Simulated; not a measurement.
# Ba: symmetry broken, then relaxed, part 2 of 2

Aim: for Ba, break the symmetry and see whether a relaxation comes back.

DFT PBE, scalar-relativistic, plane waves, PAW.

## (5) Relaxation of the disturbed structure

Input file input.yaml:

```yaml
crystal:
  lattice:
    - [3.9480357674, 0.0, 0.0]
    - [0.0, 3.9480357674, 0.0]
    - [0.0, 0.0, 7.8874180962]
  atoms:
    - { symbol: Ba, position: [0.5027566305, 0.6083358362, 0.266260331] }
    - { symbol: Ba, position: [0.4972433695, 0.3916641638, 0.733739669] }
basis:
  ecutwfc: 420
kpoints:
  mp_grid: { grid: [8, 8, 4] }
hamiltonian:
  xc: pbe
scf:
  occupations: { method: gaussian, width: 0.15 }
output:
  forces: true
  stress: true
  eigenvalues: true
relax:
  adjacent_minimum: "off"
  f_tol: 0.01
  max_steps: 80
```

Run with:

```bash
> dft run input.yaml --threads 2 --pin off --max-ram 5120MiB --backend cpu --events-out ev --progress --plain --runs-dir out
```

Log:

```text
Warning: output.stress: scf.convergence.dr2_threshold = 1e-7 eV (the SCF's general default) is looser than the 2e-10 eV advised for a printed stress (1e-10 eV for each atom of the cell: 2). What an SCF threshold leaves in a stress goes as its square root, and in the free energy as the threshold itself, and one threshold admits the most on a small cell: of the crystals measured, under no hybrid functional and no lock of the moments, on runs that ended without the residual-converged pass, on stresses that held no estimate of that error, the worst erred by over 100 MPa in a component at 1e-7 eV an atom and by under 5 at 1e-10. Every solve of this run answers to scf.convergence.dr2_threshold, and the tensor of one is reported: a single SCF on the reported geometry and on this run's grids (its basis.xc_grid and basis.ecutrho_ratio typed), with scf.convergence.dr2_threshold at 2e-10 eV or tighter, prints it and tightens no other solve. Else set scf.convergence.dr2_threshold to 2e-10 eV or tighter. The threshold is an SCF's pass mark: one that does not reach it within its budget of iterations ends unconverged, or closes short of it on a stop that the run arms, and scf.convergence.dr2_threshold's page says what that costs each kind of run
Warning: RAYON_NUM_THREADS=2 ignored (pool sized by the plan → 2); use --threads N
[... 8 set-up lines as earlier in the session ...]
Crystal: 2 atoms, lattice volume = 122.941 Å³
Basis set: ecut = 420 eV, 2435 PW (Γ), exchange–correlation on 54×54×108 points (8 copies of the dense FFT grid, shifted against one another)
Bands: 14, of which v1, the nominal top of the filled ones, is band 10 counted from 1 (9 counted from 0)
[... 2 set-up lines as earlier in the session ...]
k-points: 132 of 256
[... 6 set-up lines as earlier in the session ...]
SCF iter   1: F=—  HF=-11898.508371 eV  |F-HF|=—  |Δ(HF+E_count)|=         —  Δρ=1.77e-3  dr2=1.50e-2  ethr=1.77e-3  ⟨swp⟩=6.3  Hψ=11850  notcnv=0
preconditioner: auto → Kerker (q_TF=auto, 2.016 Å⁻¹)  [metal: Δε(μ)=0.003 eV  Ē_g=1.661 eV  σ=0.150 eV  W_gap=0.01  n_scr=16 (ndim 8)  ℏωp=6.7 eV  f_vac=0.000  D(μ)=1.71/eV (n_scr^D=2)]
SCF iter   2: F=—  HF=-11898.507555 eV  |F-HF|=—  |Δ(HF+E_count)|=   8.16e-4  Δρ=1.29e-3  dr2=7.42e-3  ethr=7.49e-5  ⟨swp⟩=1.3  Hψ=2999  notcnv=0
SCF iter   3: F=—  HF=-11898.506484 eV  |F-HF|=—  |Δ(HF+E_count)|=   1.07e-3  Δρ=4.42e-4  dr2=7.73e-4  ethr=3.71e-5  ⟨swp⟩=1.8  Hψ=2068  notcnv=0
SCF iter   4: F=—  HF=-11898.506411 eV  |F-HF|=—  |Δ(HF+E_count)|=   7.32e-5  Δρ=1.73e-4  dr2=4.50e-5  ethr=3.86e-6  ⟨swp⟩=2.3  Hψ=2363  notcnv=0
iter 5 did not close the SCF: its close was put off for the readings that it lacked (scf_convergence_deferred on its scf_iter line)
SCF iter   5: F=-11898.506406 eV  HF=-11898.506406 eV  |F-HF|=2.93e-7  |Δ(HF+E_count)|=   5.03e-6  Δρ=3.36e-5  dr2=2.33e-6  ethr=2.25e-7  ⟨swp⟩=2.4  Hψ=3151  notcnv=0
SCF iter   6: F=-11898.506406 eV  HF=-11898.506407 eV  |F-HF|=1.35e-7  |Δ(HF+E_count)|=   7.26e-7  Δρ=1.11e-5  dr2=3.00e-7  ethr=1.16e-8  ⟨swp⟩=4.9  Hψ=10664  notcnv=0
SCF 1 converged in 6 iterations: F = -11898.506406 eV  dr2 = 3.00e-7
relax step   1: F+E_penalty+E_count = -11898.50640638 eV  Δ(F+E_penalty+E_count) = +0.000e0 eV  max|allowed force component| = 3.270e-1 eV/Å  Δτ_max = 0.0000 Å  (6 SCF iters, dr2 threshold 2.50e-6 eV, accepted)
Initial density: handed on by an earlier stage of this run
Initial wavefunctions: those handed on with the density
iter 1 solved again at ethr=2.62e-4 eV; its pass at ethr=3.10e-3 eV (dr2=5.23e-2 eV) is discarded
SCF iter   1: F=—  HF=-11898.594180 eV  |F-HF|=—  |Δ(HF+E_count)|=         —  Δρ=3.44e-3  dr2=5.19e-2  ethr=2.62e-4  ⟨swp⟩=1.0  Hψ=12520  notcnv=0
preconditioner: auto → Kerker (q_TF=auto, 2.016 Å⁻¹)  [metal: Δε(μ)=0.006 eV  Ē_g=1.659 eV  σ=0.150 eV  W_gap=0.02  n_scr=16 (ndim 8)  ℏωp=6.7 eV  f_vac=0.000  D(μ)=1.92/eV (n_scr^D=8)]
SCF iter   2: F=—  HF=-11898.590638 eV  |F-HF|=—  |Δ(HF+E_count)|=   3.54e-3  Δρ=2.05e-3  dr2=2.33e-2  ethr=2.60e-4  ⟨swp⟩=1.0  Hψ=1848  notcnv=0
SCF iter   3: F=—  HF=-11898.587934 eV  |F-HF|=—  |Δ(HF+E_count)|=   2.70e-3  Δρ=3.11e-4  dr2=1.55e-4  ethr=1.17e-4  ⟨swp⟩=2.0  Hψ=2102  notcnv=0
SCF iter   4: F=—  HF=-11898.587991 eV  |F-HF|=—  |Δ(HF+E_count)|=   5.70e-5  Δρ=7.37e-5  dr2=1.15e-5  ethr=7.76e-7  ⟨swp⟩=2.2  Hψ=2998  notcnv=0
SCF iter   5: F=-11898.587993 eV  HF=-11898.587993 eV  |F-HF|=2.06e-7  |Δ(HF+E_count)|=   2.18e-6  Δρ=1.92e-5  dr2=1.08e-6  ethr=3.34e-8  ⟨swp⟩=7.1  Hψ=9935  notcnv=0
SCF 2 converged in 5 iterations: F = -11898.587993 eV  dr2 = 1.08e-6
relax step   2: F+E_penalty+E_count = -11898.58799260 eV  Δ(F+E_penalty+E_count) = -8.159e-2 eV  max|allowed force component| = 1.542e-1 eV/Å  Δτ_max = 0.1746 Å  (5 SCF iters, dr2 threshold 6.68e-6 eV, accepted)
SCF iter   1: F=—  HF=-11898.646929 eV  |F-HF|=—  |Δ(HF+E_count)|=         —  Δρ=3.52e-3  dr2=3.83e-2  ethr=3.09e-3  ⟨swp⟩=5.6  Hψ=9752  notcnv=0
preconditioner: auto → Kerker (q_TF=auto, 2.016 Å⁻¹)  [metal: Δε(μ)=0.013 eV  Ē_g=1.674 eV  σ=0.150 eV  W_gap=0.05  n_scr=16 (ndim 8)  ℏωp=6.7 eV  f_vac=0.000  D(μ)=2.03/eV (n_scr^D=8)]
SCF iter   2: F=—  HF=-11898.645879 eV  |F-HF|=—  |Δ(HF+E_count)|=   1.05e-3  Δρ=2.05e-3  dr2=1.61e-2  ethr=1.91e-4  ⟨swp⟩=1.1  Hψ=2917  notcnv=0
SCF iter   3: F=—  HF=-11898.645039 eV  |F-HF|=—  |Δ(HF+E_count)|=   8.40e-4  Δρ=3.35e-4  dr2=2.72e-4  ethr=8.03e-5  ⟨swp⟩=2.0  Hψ=2166  notcnv=0
SCF iter   4: F=—  HF=-11898.645080 eV  |F-HF|=—  |Δ(HF+E_count)|=   4.13e-5  Δρ=9.84e-5  dr2=2.78e-5  ethr=1.36e-6  ⟨swp⟩=2.7  Hψ=3098  notcnv=0
SCF iter   5: F=—  HF=-11898.645081 eV  |F-HF|=—  |Δ(HF+E_count)|=   7.79e-7  Δρ=2.71e-5  dr2=2.60e-6  ethr=1.39e-7  ⟨swp⟩=1.2  Hψ=1967  notcnv=0
SCF iter   6: F=-11898.645081 eV  HF=-11898.645081 eV  |F-HF|=2.21e-8  |Δ(HF+E_count)|=   2.77e-7  Δρ=6.14e-6  dr2=1.02e-7  ethr=7.43e-9  ⟨swp⟩=6.4  Hψ=9342  notcnv=0
SCF 3 converged in 6 iterations: F = -11898.645081 eV  dr2 = 1.02e-7
relax step   3: F+E_penalty+E_count = -11898.64508083 eV  Δ(F+E_penalty+E_count) = -5.709e-2 eV  max|allowed force component| = 9.633e-2 eV/Å  Δτ_max = 0.1904 Å  (6 SCF iters, dr2 threshold 1.49e-6 eV, accepted)
SCF iter   1: F=—  HF=-11898.673991 eV  |F-HF|=—  |Δ(HF+E_count)|=         —  Δρ=3.44e-3  dr2=1.11e-2  ethr=2.11e-3  ⟨swp⟩=5.8  Hψ=10141  notcnv=0
preconditioner: auto → Kerker (q_TF=auto, 2.016 Å⁻¹)  [metal: Δε(μ)=0.018 eV  Ē_g=1.669 eV  σ=0.150 eV  W_gap=0.07  n_scr=16 (ndim 8)  ℏωp=6.7 eV  f_vac=0.000  D(μ)=2.19/eV (n_scr^D=16)]
SCF iter   2: F=—  HF=-11898.674952 eV  |F-HF|=—  |Δ(HF+E_count)|=   9.62e-4  Δρ=1.93e-3  dr2=4.03e-3  ethr=5.56e-5  ⟨swp⟩=1.5  Hψ=3280  notcnv=0
SCF iter   3: F=—  HF=-11898.675807 eV  |F-HF|=—  |Δ(HF+E_count)|=   8.55e-4  Δρ=2.87e-4  dr2=1.88e-4  ethr=2.02e-5  ⟨swp⟩=2.8  Hψ=2960  notcnv=0
SCF iter   4: F=—  HF=-11898.675845 eV  |F-HF|=—  |Δ(HF+E_count)|=   3.79e-5  Δρ=7.62e-5  dr2=1.73e-5  ethr=9.38e-7  ⟨swp⟩=2.3  Hψ=3037  notcnv=0
SCF iter   5: F=-11898.675846 eV  HF=-11898.675846 eV  |F-HF|=3.61e-7  |Δ(HF+E_count)|=   1.07e-6  Δρ=2.59e-5  dr2=2.03e-6  ethr=1.03e-8  ⟨swp⟩=7.2  Hψ=9913  notcnv=0
SCF 4 converged in 5 iterations: F = -11898.675846 eV  dr2 = 2.03e-6
relax step   4: F+E_penalty+E_count = -11898.67584564 eV  Δ(F+E_penalty+E_count) = -3.076e-2 eV  max|allowed force component| = 7.368e-2 eV/Å  Δτ_max = 0.2000 Å  (5 SCF iters, dr2 threshold 2.06e-6 eV, accepted)
SCF iter   1: F=—  HF=-11898.714483 eV  |F-HF|=—  |Δ(HF+E_count)|=         —  Δρ=3.42e-3  dr2=9.42e-3  ethr=5.56e-4  ⟨swp⟩=6.4  Hψ=11027  notcnv=0
preconditioner: auto → Kerker (q_TF=auto, 2.016 Å⁻¹)  [metal: Δε(μ)=0.009 eV  Ē_g=1.645 eV  σ=0.150 eV  W_gap=0.04  n_scr=16 (ndim 8)  ℏωp=6.7 eV  f_vac=0.000  D(μ)=2.48/eV (n_scr^D=16)]
SCF iter   2: F=—  HF=-11898.714900 eV  |F-HF|=—  |Δ(HF+E_count)|=   4.18e-4  Δρ=1.90e-3  dr2=3.25e-3  ethr=4.71e-5  ⟨swp⟩=1.0  Hψ=2905  notcnv=0
SCF iter   3: F=—  HF=-11898.715644 eV  |F-HF|=—  |Δ(HF+E_count)|=   7.43e-4  Δρ=2.59e-4  dr2=1.21e-4  ethr=1.62e-5  ⟨swp⟩=2.6  Hψ=3086  notcnv=0
SCF iter   4: F=—  HF=-11898.715694 eV  |F-HF|=—  |Δ(HF+E_count)|=   4.99e-5  Δρ=6.93e-5  dr2=1.06e-5  ethr=6.06e-7  ⟨swp⟩=2.7  Hψ=3078  notcnv=0
SCF iter   5: F=-11898.715697 eV  HF=-11898.715697 eV  |F-HF|=8.77e-8  |Δ(HF+E_count)|=   3.85e-6  Δρ=2.06e-5  dr2=1.18e-6  ethr=1.06e-8  ⟨swp⟩=6.7  Hψ=9518  notcnv=0
SCF 5 converged in 5 iterations: F = -11898.715697 eV  dr2 = 1.18e-6
relax step   5: F+E_penalty+E_count = -11898.71569741 eV  Δ(F+E_penalty+E_count) = -3.985e-2 eV  max|allowed force component| = 1.125e-1 eV/Å  Δτ_max = 0.2000 Å  (5 SCF iters, dr2 threshold 2.12e-6 eV, accepted)
SCF iter   1: F=—  HF=-11898.759573 eV  |F-HF|=—  |Δ(HF+E_count)|=         —  Δρ=3.29e-3  dr2=9.62e-3  ethr=4.48e-4  ⟨swp⟩=6.5  Hψ=11014  notcnv=0
preconditioner: auto → Kerker (q_TF=auto, 2.016 Å⁻¹)  [metal: Δε(μ)=0.013 eV  Ē_g=1.643 eV  σ=0.150 eV  W_gap=0.05  n_scr=16 (ndim 8)  ℏωp=6.7 eV  f_vac=0.000  D(μ)=2.67/eV (n_scr^D=16)]
SCF iter   2: F=—  HF=-11898.760034 eV  |F-HF|=—  |Δ(HF+E_count)|=   4.61e-4  Δρ=1.85e-3  dr2=3.51e-3  ethr=4.81e-5  ⟨swp⟩=1.0  Hψ=2906  notcnv=0
SCF iter   3: F=—  HF=-11898.760813 eV  |F-HF|=—  |Δ(HF+E_count)|=   7.79e-4  Δρ=2.88e-4  dr2=1.68e-4  ethr=1.76e-5  ⟨swp⟩=2.7  Hψ=3049  notcnv=0
SCF iter   4: F=—  HF=-11898.760860 eV  |F-HF|=—  |Δ(HF+E_count)|=   4.69e-5  Δρ=7.75e-5  dr2=1.67e-5  ethr=8.41e-7  ⟨swp⟩=2.1  Hψ=3019  notcnv=0
SCF iter   5: F=-11898.760861 eV  HF=-11898.760862 eV  |F-HF|=2.73e-7  |Δ(HF+E_count)|=   1.91e-6  Δρ=2.51e-5  dr2=1.75e-6  ethr=3.70e-8  ⟨swp⟩=6.4  Hψ=9493  notcnv=0
SCF 6 converged in 5 iterations: F = -11898.760861 eV  dr2 = 1.75e-6
relax step   6: F+E_penalty+E_count = -11898.76086144 eV  Δ(F+E_penalty+E_count) = -4.516e-2 eV  max|allowed force component| = 1.084e-1 eV/Å  Δτ_max = 0.1950 Å  (5 SCF iters, dr2 threshold 7.40e-6 eV, accepted)
SCF iter   1: F=—  HF=-11898.790260 eV  |F-HF|=—  |Δ(HF+E_count)|=         —  Δρ=3.28e-3  dr2=1.05e-2  ethr=4.81e-4  ⟨swp⟩=6.4  Hψ=11095  notcnv=0
preconditioner: auto → Kerker (q_TF=auto, 2.016 Å⁻¹)  [metal: Δε(μ)=0.005 eV  Ē_g=1.637 eV  σ=0.150 eV  W_gap=0.02  n_scr=16 (ndim 8)  ℏωp=6.7 eV  f_vac=0.000  D(μ)=3.15/eV (n_scr^D=16)]
SCF iter   2: F=—  HF=-11898.790868 eV  |F-HF|=—  |Δ(HF+E_count)|=   6.08e-4  Δρ=1.86e-3  dr2=4.05e-3  ethr=5.27e-5  ⟨swp⟩=1.0  Hψ=2904  notcnv=0
SCF iter   3: F=—  HF=-11898.791809 eV  |F-HF|=—  |Δ(HF+E_count)|=   9.41e-4  Δρ=3.46e-4  dr2=2.83e-4  ethr=2.03e-5  ⟨swp⟩=2.7  Hψ=3008  notcnv=0
SCF iter   4: F=—  HF=-11898.791855 eV  |F-HF|=—  |Δ(HF+E_count)|=   4.59e-5  Δρ=8.72e-5  dr2=2.45e-5  ethr=1.41e-6  ⟨swp⟩=2.0  Hψ=2803  notcnv=0
SCF iter   5: F=-11898.791853 eV  HF=-11898.791853 eV  |F-HF|=2.12e-7  |Δ(HF+E_count)|=   1.51e-6  Δρ=2.91e-5  dr2=2.00e-6  ethr=5.45e-8  ⟨swp⟩=6.7  Hψ=9607  notcnv=0
SCF 7 converged in 5 iterations: F = -11898.791853 eV  dr2 = 2.00e-6
relax step   7: F+E_penalty+E_count = -11898.79185313 eV  Δ(F+E_penalty+E_count) = -3.099e-2 eV  max|allowed force component| = 4.544e-2 eV/Å  Δτ_max = 0.1950 Å  (5 SCF iters, dr2 threshold 1.09e-5 eV, accepted)
SCF iter   1: F=—  HF=-11898.797562 eV  |F-HF|=—  |Δ(HF+E_count)|=         —  Δρ=2.15e-3  dr2=5.45e-3  ethr=2.23e-4  ⟨swp⟩=6.5  Hψ=10444  notcnv=0
preconditioner: auto → Kerker (q_TF=auto, 2.016 Å⁻¹)  [metal: Δε(μ)=0.002 eV  Ē_g=1.644 eV  σ=0.150 eV  W_gap=0.01  n_scr=16 (ndim 8)  ℏωp=6.7 eV  f_vac=0.000  D(μ)=3.63/eV (n_scr^D=28)]
SCF iter   2: F=—  HF=-11898.797921 eV  |F-HF|=—  |Δ(HF+E_count)|=   3.59e-4  Δρ=1.25e-3  dr2=2.30e-3  ethr=2.72e-5  ⟨swp⟩=1.0  Hψ=2904  notcnv=0
SCF iter   3: F=—  HF=-11898.798396 eV  |F-HF|=—  |Δ(HF+E_count)|=   4.74e-4  Δρ=2.65e-4  dr2=1.80e-4  ethr=1.15e-5  ⟨swp⟩=2.6  Hψ=3036  notcnv=0
SCF iter   4: F=—  HF=-11898.798407 eV  |F-HF|=—  |Δ(HF+E_count)|=   1.15e-5  Δρ=5.69e-5  dr2=9.45e-6  ethr=9.00e-7  ⟨swp⟩=1.3  Hψ=2144  notcnv=0
SCF iter   5: F=—  HF=-11898.798406 eV  |F-HF|=—  |Δ(HF+E_count)|=   1.07e-6  Δρ=1.83e-5  dr2=5.83e-7  ethr=4.72e-8  ⟨swp⟩=2.4  Hψ=3037  notcnv=0
SCF iter   6: F=-11898.798406 eV  HF=-11898.798406 eV  |F-HF|=1.07e-8  |Δ(HF+E_count)|=   1.69e-7  Δρ=2.69e-6  dr2=8.62e-9  ethr=1.82e-9  ⟨swp⟩=6.4  Hψ=8989  notcnv=0
SCF 8 converged in 6 iterations: F = -11898.798406 eV  dr2 = 8.62e-9
relax step   8: F+E_penalty+E_count = -11898.79840632 eV  Δ(F+E_penalty+E_count) = -6.553e-3 eV  max|allowed force component| = 9.251e-3 eV/Å  Δτ_max = 0.1270 Å  (6 SCF iters, dr2 threshold 3.63e-7 eV, accepted)
iter 1 solved again at ethr=4.31e-11 eV; its pass at ethr=3.10e-3 eV (dr2=8.62e-9 eV) is discarded
SCF iter   1: F=—  HF=-11898.798406 eV  |F-HF|=—  |Δ(HF+E_count)|=         —  Δρ=2.70e-6  dr2=8.62e-9  ethr=4.31e-11  ⟨swp⟩=1.0  Hψ=6866  notcnv=0
preconditioner: auto → Kerker (q_TF=auto, 2.016 Å⁻¹)  [metal: Δε(μ)=0.003 eV  Ē_g=1.645 eV  σ=0.150 eV  W_gap=0.01  n_scr=16 (ndim 8)  ℏωp=6.7 eV  f_vac=0.000  D(μ)=3.62/eV (n_scr^D=28)]
SCF iter   2: F=-11898.798406 eV  HF=-11898.798406 eV  |F-HF|=4.57e-9  |Δ(HF+E_count)|=   7.96e-8  Δρ=1.77e-6  dr2=4.12e-9  ethr=4.31e-11  ⟨swp⟩=3.0  Hψ=5063  notcnv=0
SCF 9 converged in 2 iterations: F = -11898.798406 eV  dr2 = 4.12e-9
relax step   9: F+E_penalty+E_count = -11898.79840632 eV  Δ(F+E_penalty+E_count) = -9.277e-10 eV  max|allowed force component| = 9.245e-3 eV/Å  Δτ_max = 0.0000 Å  (2 SCF iters, accepted)
SCF iter   1: F=—  HF=-11898.798798 eV  |F-HF|=—  |Δ(HF+E_count)|=         —  Δρ=5.42e-4  dr2=3.51e-4  ethr=1.71e-5  ⟨swp⟩=4.3  Hψ=7630  notcnv=0
preconditioner: auto → Kerker (q_TF=auto, 2.016 Å⁻¹)  [metal: Δε(μ)=0.001 eV  Ē_g=1.647 eV  σ=0.150 eV  W_gap=0.00  n_scr=16 (ndim 8)  ℏωp=6.7 eV  f_vac=0.000  D(μ)=3.71/eV (n_scr^D=28)]
SCF iter   2: F=—  HF=-11898.798825 eV  |F-HF|=—  |Δ(HF+E_count)|=   2.72e-5  Δρ=3.21e-4  dr2=1.58e-4  ethr=1.76e-6  ⟨swp⟩=1.0  Hψ=2904  notcnv=0
SCF iter   3: F=—  HF=-11898.798860 eV  |F-HF|=—  |Δ(HF+E_count)|=   3.53e-5  Δρ=7.11e-5  dr2=1.31e-5  ethr=7.88e-7  ⟨swp⟩=2.3  Hψ=3000  notcnv=0
SCF iter   4: F=—  HF=-11898.798859 eV  |F-HF|=—  |Δ(HF+E_count)|=   8.17e-7  Δρ=1.66e-5  dr2=7.54e-7  ethr=6.54e-8  ⟨swp⟩=1.0  Hψ=1870  notcnv=0
SCF iter   5: F=-11898.798859 eV  HF=-11898.798859 eV  |F-HF|=9.18e-9  |Δ(HF+E_count)|=   8.35e-8  Δρ=5.35e-6  dr2=4.49e-8  ethr=5.00e-10  ⟨swp⟩=6.8  Hψ=9572  notcnv=0
SCF 10 converged in 5 iterations: F = -11898.798859 eV  dr2 = 4.49e-8
relax step  10: F+E_penalty+E_count = -11898.79885942 eV  Δ(F+E_penalty+E_count) = -4.531e-4 eV  max|allowed force component| = 4.459e-3 eV/Å  Δτ_max = 0.0318 Å  (5 SCF iters, accepted)
SCF iter   1: F=—  HF=-11898.798986 eV  |F-HF|=—  |Δ(HF+E_count)|=         —  Δρ=5.32e-4  dr2=3.49e-4  ethr=1.71e-5  ⟨swp⟩=4.5  Hψ=7821  notcnv=0
preconditioner: auto → Kerker (q_TF=auto, 2.016 Å⁻¹)  [metal: Δε(μ)=0.005 eV  Ē_g=1.650 eV  σ=0.150 eV  W_gap=0.02  n_scr=16 (ndim 8)  ℏωp=6.7 eV  f_vac=0.000  D(μ)=3.75/eV (n_scr^D=28)]
SCF iter   2: F=—  HF=-11898.799013 eV  |F-HF|=—  |Δ(HF+E_count)|=   2.71e-5  Δρ=3.17e-4  dr2=1.59e-4  ethr=1.74e-6  ⟨swp⟩=1.0  Hψ=2904  notcnv=0
SCF iter   3: F=—  HF=-11898.799047 eV  |F-HF|=—  |Δ(HF+E_count)|=   3.45e-5  Δρ=7.13e-5  dr2=1.30e-5  ethr=7.97e-7  ⟨swp⟩=2.3  Hψ=2998  notcnv=0
SCF iter   4: F=—  HF=-11898.799047 eV  |F-HF|=—  |Δ(HF+E_count)|=   4.23e-7  Δρ=1.59e-5  dr2=6.69e-7  ethr=6.51e-8  ⟨swp⟩=1.0  Hψ=1864  notcnv=0
SCF iter   5: F=-11898.799047 eV  HF=-11898.799047 eV  |F-HF|=1.06e-8  |Δ(HF+E_count)|=   7.40e-8  Δρ=5.26e-6  dr2=4.12e-8  ethr=5.00e-10  ⟨swp⟩=6.8  Hψ=9572  notcnv=0
SCF 11 converged in 5 iterations: F = -11898.799047 eV  dr2 = 4.12e-8
relax step  11: F+E_penalty+E_count = -11898.79904743 eV  Δ(F+E_penalty+E_count) = -1.880e-4 eV  max|allowed force component| = 1.264e-3 eV/Å  Δτ_max = 0.0314 Å  (5 SCF iters, accepted)
SCF iter   1: F=—  HF=-11898.799064 eV  |F-HF|=—  |Δ(HF+E_count)|=         —  Δρ=2.29e-4  dr2=1.31e-4  ethr=3.02e-6  ⟨swp⟩=3.2  Hψ=6003  notcnv=0
preconditioner: auto → Kerker (q_TF=auto, 2.016 Å⁻¹)  [metal: Δε(μ)=0.007 eV  Ē_g=1.650 eV  σ=0.150 eV  W_gap=0.02  n_scr=16 (ndim 8)  ℏωp=6.7 eV  f_vac=0.000  D(μ)=3.76/eV (n_scr^D=28)]
SCF iter   2: F=—  HF=-11898.799062 eV  |F-HF|=—  |Δ(HF+E_count)|=   1.81e-6  Δρ=1.36e-4  dr2=5.33e-5  ethr=6.53e-7  ⟨swp⟩=1.0  Hψ=2904  notcnv=0
SCF iter   3: F=—  HF=-11898.799065 eV  |F-HF|=—  |Δ(HF+E_count)|=   3.21e-6  Δρ=2.97e-5  dr2=2.37e-6  ethr=2.66e-7  ⟨swp⟩=2.3  Hψ=2789  notcnv=0
SCF iter   4: F=—  HF=-11898.799065 eV  |F-HF|=—  |Δ(HF+E_count)|=   8.15e-8  Δρ=6.48e-6  dr2=1.72e-7  ethr=1.19e-8  ⟨swp⟩=1.2  Hψ=2095  notcnv=0
SCF iter   5: F=-11898.799065 eV  HF=-11898.799065 eV  |F-HF|=3.06e-10  |Δ(HF+E_count)|=   2.30e-8  Δρ=1.49e-6  dr2=4.28e-9  ethr=5.00e-10  ⟨swp⟩=6.0  Hψ=9426  notcnv=0
SCF 12 converged in 5 iterations: F = -11898.799065 eV  dr2 = 4.28e-9
relax step  12: F+E_penalty+E_count = -11898.79906512 eV  Δ(F+E_penalty+E_count) = -1.769e-5 eV  max|allowed force component| = 1.806e-3 eV/Å  Δτ_max = 0.0131 Å  (5 SCF iters, accepted)
SCF converged after 5 iterations
Free energy (F): -11898.799065 eV
Harris-Foulkes:  -11898.799065 eV  (|F-HF|=3.06e-10)
Internal energy: -11898.756787 eV  (E = F + TS)
E sigma→0 (E₀):  -11898.777926 eV
Entropy (-TS):   -0.042279 eV (-21.139 meV/atom)
Fermi energy:    6.037559 eV
--- Per-component energies (eV) ---
  E_band       = -167.217614
  E_kinetic    = 333.560807
  E_local      = -754.854192  (includes V_loc(G=0)·N_el)
  E_nonlocal   = 114.299883
  E_hartree    = 239.467110
  E_xc         = -333.332863
  E_vxc        = -267.594615  (∫ρ·V_xc dr)
  E_paw        = -10451.697111  (= ΣΔE_a)
  E_vpaw       = -71.563725  (= ΣTr[D̂ρ^β])
  E_aug_tail   = -0.000003  (compensation charges beyond the density's cutoff)
  E_ewald      = -1046.200417
  E_smearing   = -0.042279  (= −TS)
  E_closure    = -0.000000  (closes the sum)
  Σ components = -11898.799065   (vs F -11898.799065, Δ=0.00e0)
--- Forces (eV/Å), atoms counted from 1 ---
  atom   1  Ba     0.00014445     0.00009692     0.00180596
  atom   2  Ba    -0.00014445    -0.00009692    -0.00180596
  max |Σ_I F_I| component: 0.00e0 eV/Å
--- Stress (GPa, compression-positive) ---
        1.717895      -0.000002       0.000012
       -0.000002       1.717909       0.000008
        0.000012       0.000008      -2.042769
  P = ⅓ Tr σ = 0.4643 GPa (4.643 kbar)
--- Band table (eV; the first three rows and the last of 132) ---
  k-point 0: bands = ["-22.9387", "-22.9203", "-8.2278", "-7.9415", "-7.8079", "-7.8079", "-7.7673", "-7.7673", "3.3081", "4.9186", "6.0971", "6.6805", "6.6811", "7.3137"]
  k-point 1: bands = ["-22.9360", "-22.9230", "-8.1877", "-7.9854", "-7.8020", "-7.8020", "-7.7733", "-7.7733", "3.5352", "4.7145", "6.1690", "6.5566", "6.5782", "7.0700"]
  k-point 2: bands = ["-22.9296", "-22.9295", "-8.0889", "-8.0878", "-7.7878", "-7.7878", "-7.7876", "-7.7876", "4.1181", "4.1194", "6.3575", "6.3596", "6.6673", "6.6730"]
  k-point 131: bands = ["-22.8121", "-22.8121", "-8.3923", "-8.3923", "-8.3919", "-8.3919", "-7.9136", "-7.9136", "5.3253", "5.3253", "6.9195", "6.9195", "6.9237", "6.9237"]
--- Relaxed structure (12 steps of the walk, 12 accepted, 0 SCFs on fresh bases) ---
  F+E_penalty+E_count = -11898.79906512 eV   max|allowed force component| = 1.806e-3 eV/Å
  atoms:
    - { symbol: Ba, position: [0.7496316032128981, 0.7497471941279483, 0.2498371070550038] }
    - { symbol: Ba, position: [0.2503683967871018, 0.25025280587205184, 0.7501628929449962] }
```

It took 81 s on 2 threads of Arm Neoverse V1, shared host; peak memory 0.51 GiB.

Step by step:

| step | energy from step 1 (eV/cell) | largest force component (eV/Å) |
| --- | --- | --- |
| 1 | 0.0000 | 0.3270 |
| 2 | -0.0816 | 0.1542 |
| 3 | -0.1387 | 0.0963 |
| 4 | -0.1694 | 0.0737 |
| 5 | -0.2093 | 0.1125 |
| 6 | -0.2545 | 0.1084 |
| 7 | -0.2854 | 0.0454 |
| 8 | -0.2920 | 0.0093 |
| 9 | -0.2920 | 0.0092 |
| 10 | -0.2925 | 0.0045 |
| 11 | -0.2926 | 0.0013 |
| 12 | -0.2927 | 0.0018 |

Step 1 is the start.

## (6) Outcome

The summary covers parts 1 to 2.

| quantity | value |
| --- | --- |
| cost of the disturbance | -14.2 meV/atom |
| end of the relaxation, from the reference | -160.5 meV/atom |
| final space group | I4/mmm (tolerance 0.05 Å; reference P4/mmm) |

